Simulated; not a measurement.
# SiGeC (quintet): one geometry, many settings, part 2 of 2

Gaussian basis; the settings change from run to run.

### Step 8. MRCISD+Q(12,8)/STO-3G

The input, in.yaml:

```yaml
crystal:
  periodic: [false, false, false]
  atoms:
    - {symbol: Ge, position_ang: [0.000000, 0.000000, 1.829607]}
    - {symbol: C, position_ang: [0.000000, 0.000000, -0.038606]}
    - {symbol: Si, position_ang: [0.000000, 0.000000, -1.791001]}
basis:
  gaussian: {orbitals: STO-3G}
magnetization: {spin_polarized: false, initial_magnetization: 4}
correlation: {method: fic_mrcisd_q, electrons: outside_noble_gas, active_space: {window: {electrons: 12, orbitals: 8}}}
```

Command:

```
$ dft run in.yaml --threads 1 --pin off --events-out ev --progress --plain --max-ram 2393MiB
```

What it wrote:

```text
Functional definition: HF
  name "HF"
  cite "Fock, Z. Phys. 61, 126 (1930) doi:10.1007/BF01340294"
  parent pbe
  exchange = exact_x
  correlation = 0
334 factors; integrals over basis functions are off by at most 2.2e-5 eV
mean field evaluation 1: about -64611.4647 eV, gradient 1.3e1 eV
mean field evaluation 2: about -64611.4887 eV, gradient 1.3e1 eV
mean field evaluation 4: about -64612.4030 eV, gradient 1.5e0 eV
mean field evaluation 8: about -64612.4175 eV, gradient 2.9e-2 eV
mean field evaluation 16: about -64612.6397 eV, gradient 1.8e0 eV
mean field evaluation 32: about -64612.7463 eV, gradient 4.8e-5 eV
mean field evaluation 64: about -64604.9697 eV, gradient 1.7e1 eV
mean field evaluation 96: about -64612.2769 eV, gradient 1.1e0 eV
mean field evaluation 128: about -64612.4171 eV, gradient 3.1e-4 eV
mean field -64612.74626053 eV, -2374.4746289822 hartree, gradient 2.9e-6 eV, S^2 6.000000; 12 other end points of the search recorded, 0 dependent functions left out
reference -64612.74626053 eV, -2374.4746289822 hartree; 28, 24 occupied and 4, 8 virtual orbitals, 334 factors
state -64612.76593444 eV, -2374.4753519851 hartree
contracted CI cycle   1: correlation 0.00000000 eV, 0.0000000000 hartree, residual 8.91e0 eV
contracted CI cycle   2: correlation -2.28729439 eV, -0.0840565184 hartree, residual 1.88e0 eV
contracted CI cycle   3: correlation -2.46030524 eV, -0.0904145499 hartree, residual 7.82e-1 eV
contracted CI cycle   4: correlation -2.50927690 eV, -0.0922142251 hartree, residual 6.73e-1 eV
contracted CI cycle   5: correlation -2.53772369 eV, -0.0932596253 hartree, residual 4.22e-1 eV
contracted CI cycle   6: correlation -2.54525217 eV, -0.0935362920 hartree, residual 1.85e-1 eV
contracted CI cycle   7: correlation -2.54667754 eV, -0.0935886735 hartree, residual 6.50e-2 eV
contracted CI cycle   8: correlation -2.54684045 eV, -0.0935946602 hartree, residual 2.41e-2 eV
contracted CI cycle   9: correlation -2.54686363 eV, -0.0935955121 hartree, residual 9.70e-3 eV
contracted CI cycle  10: correlation -2.54686792 eV, -0.0935956699 hartree, residual 3.77e-3 eV
contracted CI cycle  11: correlation -2.54686841 eV, -0.0935956878 hartree, residual 1.21e-3 eV
contracted CI cycle  12: correlation -2.54686846 eV, -0.0935956896 hartree, residual 3.98e-4 eV
state -64612.76593444 eV, -2374.4753519851 hartree; corrected -64615.73402979 eV, -2374.5844274772 hartree
Total energy: -64615.73402979 eV, -2374.5844274772 hartree
```

Run time: 2.9 s. Hardware: 1 thread of Arm Neoverse V2, shared host.

From the report: 14 determinants; active occupations 2.00, 2.00, 2.00, 2.00, 1.00, 1.00, 1.00, 1.00.

### Step 9. CASSCF(8,7)/cc-pVDZ

The input, in.yaml:

```yaml
crystal:
  periodic: [false, false, false]
  atoms:
    - {symbol: Ge, position_ang: [0.000000, 0.000000, 1.829607]}
    - {symbol: C, position_ang: [0.000000, 0.000000, -0.038606]}
    - {symbol: Si, position_ang: [0.000000, 0.000000, -1.791001]}
basis:
  gaussian: {orbitals: cc-pVDZ, point_charges: [{charge: -1.00, position_ang: [3.483, -0.040, -0.624]}]}
magnetization: {spin_polarized: false, initial_magnetization: 4}
correlation: {active_space: {window: {electrons: 8, orbitals: 7}, states: [{multiplicity: 5, weights: [1, 0.5, 0.5, 1]}]}}
output: {forces: true}
```

Same command.

What it wrote:

```text
Functional definition: HF
  name "HF"
  cite "Fock, Z. Phys. 61, 126 (1930) doi:10.1007/BF01340294"
  parent pbe
  exchange = exact_x
  correlation = 0
1115 factors; integrals over basis functions are off by at most 2.0e-7 eV
mean field evaluation 1: about -65358.1482 eV, gradient 9.0e0 eV
mean field evaluation 2: about -65358.1535 eV, gradient 9.0e0 eV
mean field evaluation 4: about -65358.6599 eV, gradient 3.6e0 eV
mean field evaluation 8: about -65358.7159 eV, gradient 7.1e-1 eV
mean field evaluation 16: about -65359.6361 eV, gradient 1.5e-3 eV
mean field evaluation 32: about -65357.4854 eV, gradient 4.1e0 eV
mean field evaluation 64: about -65360.0662 eV, gradient 3.6e-3 eV
mean field evaluation 96: about -65359.0931 eV, gradient 6.6e-1 eV
mean field evaluation 128: about -65360.1589 eV, gradient 1.4e-1 eV
mean field evaluation 160: about -65359.5765 eV, gradient 3.8e-2 eV
mean field evaluation 192: about -65359.3583 eV, gradient 4.2e-1 eV
mean field evaluation 224: about -65358.6965 eV, gradient 1.8e-4 eV
mean field -65360.16423706 eV, -2401.9417330013 hartree, gradient 1.3e-6 eV, S^2 6.000000; 23 other end points of the search recorded, 0 dependent functions left out
reference -65360.16423706 eV, -2401.9417330013 hartree; 28, 24 occupied and 31, 35 virtual orbitals, 1115 factors
state -65360.37651328 eV, -2401.9495340085 hartree
state -65360.19291701 eV, -2401.9427869700 hartree
state -65359.64136887 eV, -2401.9225179498 hartree
state -65359.47184690 eV, -2401.9162881325 hartree
the calculation of the forces begins
Total energy: -65359.92183437 eV, -2401.9328248670 hartree
Atom 0 at     0.000000     0.000000     1.829607 Å, force     0.106134    -0.001219     1.464208 eV/Å
Atom 1 at     0.000000     0.000000    -0.038606 Å, force    -0.224860     0.002582    -0.453234 eV/Å
Atom 2 at     0.000000     0.000000    -1.791001 Å, force     0.399705    -0.004590    -0.914023 eV/Å
Dipole moment:     0.354916    -0.004076     0.012000 e Å
```

Run time: 20 s. Hardware: 1 thread of Arm Neoverse V2, shared host.

From the report: 147 determinants; active occupations (of the averaged states) 1.98, 1.34, 1.32, 1.29, 0.94, 0.84, 0.29.

### Step 10. CCSD/6-31G

The input, in.yaml:

```yaml
crystal:
  periodic: [false, false, false]
  atoms:
    - {symbol: Ge, position_ang: [0.000000, 0.000000, 1.829607]}
    - {symbol: C, position_ang: [0.000000, 0.000000, -0.038606]}
    - {symbol: Si, position_ang: [0.000000, 0.000000, -1.791001]}
basis:
  gaussian: {orbitals: 6-31G}
magnetization: {spin_polarized: false, initial_magnetization: 4}
hamiltonian: {xc: {name: PBE}}
correlation: {method: ccsd, electrons: valence}
accuracy: high
output: {forces: true}
```

Launched as before.

What it wrote:

```text
Functional definition: PBE
  name "PBE"
  cite "Perdew, Burke & Ernzerhof, Phys. Rev. Lett. 77, 3865 (1996) doi:10.1103/PhysRevLett.77.3865"
  parent pbe
  parameter kappa = 0.804
  parameter beta = 0.06672455060314922
  exchange = pbe_x(kappa = kappa, mu = beta*pi^2/3)
  correlation = pbe_c(beta = beta)
911 factors; integrals over basis functions are off by at most 4.6e-9 eV
mean field evaluation 1: about -65396.1182 eV, gradient 4.0e1 eV
mean field evaluation 2: about -65396.1163 eV, gradient 4.0e1 eV
mean field evaluation 4: about -65396.0451 eV, gradient 2.7e1 eV
mean field evaluation 8: about -65401.3704 eV, gradient 6.1e-3 eV
mean field evaluation 16: about -65400.3616 eV, gradient 1.1e1 eV
mean field evaluation 32: about -65399.5020 eV, gradient 2.2e-8 eV
mean field evaluation 64: about -65401.0350 eV, gradient 1.1e0 eV
mean field evaluation 96: about -65400.4233 eV, gradient 3.1e0 eV
mean field evaluation 128: about -65401.3663 eV, gradient 9.4e-2 eV
mean field evaluation 160: about -65401.3479 eV, gradient 1.5e0 eV
mean field -65401.37014194 eV, -2403.4560220756 hartree, gradient 1.8e-8 eV, S^2 6.000000; 17 other end points of the search recorded, 0 dependent functions left out
mean field evaluation 192: about -65349.8105 eV, gradient 1.6e0 eV
mean field evaluation 224: about -65349.9130 eV, gradient 5.8e-1 eV
mean field evaluation 256: about -65350.1942 eV, gradient 2.1e-1 eV
mean field evaluation 288: about -65350.2074 eV, gradient 1.4e-1 eV
mean field evaluation 320: about -65350.2034 eV, gradient 3.6e-1 eV
mean field evaluation 352: about -65350.2010 eV, gradient 4.3e-1 eV
15 core orbitals not correlated: weight in the atoms' cores, before any rotation towards them, 1.000 or more for the frozen orbitals, at most 0.000 for the correlated occupied ones
reference -65348.44306602 eV, -2401.5109879106 hartree; 13, 9 occupied and 23, 27 virtual orbitals, 911 factors
second order -9.76409352 eV of doubles, -0.49079712 eV of singles
cycle   1  -9.27426794 eV  change    3.0e-1 eV  update   8.9e-2
cycle   2  -9.63695330 eV  change   -3.6e-1 eV  update   3.9e-2
cycle   3  -9.70254627 eV  change   -6.6e-2 eV  update   2.1e-2
cycle   4  -9.71994941 eV  change   -1.7e-2 eV  update   1.0e-2
cycle   5  -9.72852857 eV  change   -8.6e-3 eV  update   4.3e-3
cycle   6  -9.72768627 eV  change    8.4e-4 eV  update   1.8e-3
cycle   7  -9.72759630 eV  change    9.0e-5 eV  update   8.4e-4
cycle   8  -9.72801250 eV  change   -4.2e-4 eV  update   4.6e-4
cycle   9  -9.72797353 eV  change    3.9e-5 eV  update   2.4e-4
cycle  10  -9.72800648 eV  change   -3.3e-5 eV  update   1.1e-4
cycle  11  -9.72803520 eV  change   -2.9e-5 eV  update   7.3e-5
cycle  12  -9.72803653 eV  change   -1.3e-6 eV  update   4.5e-5
cycle  13  -9.72803097 eV  change    5.6e-6 eV  update   2.6e-5
cycle  14  -9.72802402 eV  change    6.9e-6 eV  update   1.6e-5
cycle  15  -9.72801721 eV  change    6.8e-6 eV  update   1.2e-5
cycle  16  -9.72801823 eV  change   -1.0e-6 eV  update   8.2e-6
cycle  17  -9.72801709 eV  change    1.1e-6 eV  update   5.3e-6
cycle  18  -9.72801747 eV  change   -3.8e-7 eV  update   3.2e-6
cycle  19  -9.72801776 eV  change   -2.9e-7 eV  update   1.9e-6
cycle  20  -9.72801721 eV  change    5.5e-7 eV  update   9.7e-7
cycle  21  -9.72801755 eV  change   -3.4e-7 eV  update   4.8e-7
cycle  22  -9.72801767 eV  change   -1.1e-7 eV  update   2.7e-7
cycle  23  -9.72801769 eV  change   -2.6e-8 eV  update   1.5e-7
cycle  24  -9.72801776 eV  change   -6.2e-8 eV  update   7.4e-8
cycle  25  -9.72801768 eV  change    7.8e-8 eV  update   5.0e-8
cycle  26  -9.72801768 eV  change    2.4e-9 eV  update   4.4e-8
cycle  27  -9.72801766 eV  change    1.2e-8 eV  update   3.6e-8
cycle  28  -9.72801746 eV  change    2.0e-7 eV  update   1.3e-7
cycle  29  -9.72801736 eV  change    1.0e-7 eV  update   6.9e-8
cycle  30  -9.72801731 eV  change    5.5e-8 eV  update   3.5e-8
cycle  31  -9.72801729 eV  change    1.2e-8 eV  update   2.2e-8
cycle  32  -9.72801729 eV  change    1.4e-9 eV  update   1.6e-8
cycle  33  -9.72801729 eV  change    5.5e-9 eV  update   1.2e-8
cycle  34  -9.72801728 eV  change    4.1e-9 eV  update   7.6e-9
cycle  35  -9.72801728 eV  change    2.8e-9 eV  update   4.1e-9
cycle  36  -9.72801728 eV  change   -2.9e-9 eV  update   2.8e-9
cycle  37  -9.72801728 eV  change  -4.3e-10 eV  update   1.7e-9
WARN: the results are in doubt because among natural orbitals full CI differs from the method by -0.253 eV
the calculation of the forces begins
Total energy: -65358.17108330 eV, -2401.8684859518 hartree
Atom 0 at     0.000000     0.000000     1.829607 Å, force    -0.000000    -0.000000     0.745793 eV/Å
Atom 1 at     0.000000     0.000000    -0.038606 Å, force    -0.000000     0.000000     1.391328 eV/Å
Atom 2 at     0.000000     0.000000    -1.791001 Å, force     0.000000     0.000000    -2.137121 eV/Å
Dipole moment:    -0.000000    -0.000000    -0.103719 e Å
In doubt: among natural orbitals full CI differs from the method by -0.253 eV
```

It took 48 s on 1 thread of Arm Neoverse V2, shared host.

From the report: correlation -9.7280 eV; T1 0.020; largest double amplitude 0.17. The orbitals are Kohn-Sham ones, so correlation energy and T1 don't compare with those on Hartree-Fock orbitals. Mind the lines of doubt at the end of the log.

### Step 11. All runs side by side

 † marks a result that the program doubts.

```csv
level,correlated,functions,energy (eV),time
HF/STO-3G,,32,-64612.9255,0.33 s
HF/STO-3G (beside a point charge),,32,-64612.8288,2.3 s
BCCD on UHF/cc-pVDZ,outside noble gas,59,-65366.5364,2.8 s
CCSD(T) on ROHF/6-31G †,outside noble gas,51,-65354.1566,11 s
"CASSCF(8,6)/6-31G (relativity set)",,51,-65838.0868,17 s
"CASSCF(8,6)/cc-pVDZ",,59,-65359.6838,18 s
"MRCISD+Q(12,8)/STO-3G",outside noble gas,32,-64615.7340,2.9 s
"CASSCF(8,7)/cc-pVDZ (mean of several states, beside a point charge)",,59,-65359.9218,20 s
CCSD/6-31G (on PBE orbitals) †,valence,51,-65358.1711,48 s
```

### Step 12. What came out

The summary covers parts 1 to 2.

| quantity | value |
| --- | --- |
| runs | 9 |
| quickest | HF/STO-3G, 0.33 s |
| slowest | CCSD/6-31G (on PBE orbitals) †, 48 s |

What this shows: Total energies in different bases, with other cores or another treatment of relativity can't be set against each other. CCSD/6-31G (on PBE orbitals) † took 144 times as long as HF/STO-3G; the jobs differ in more than the method.
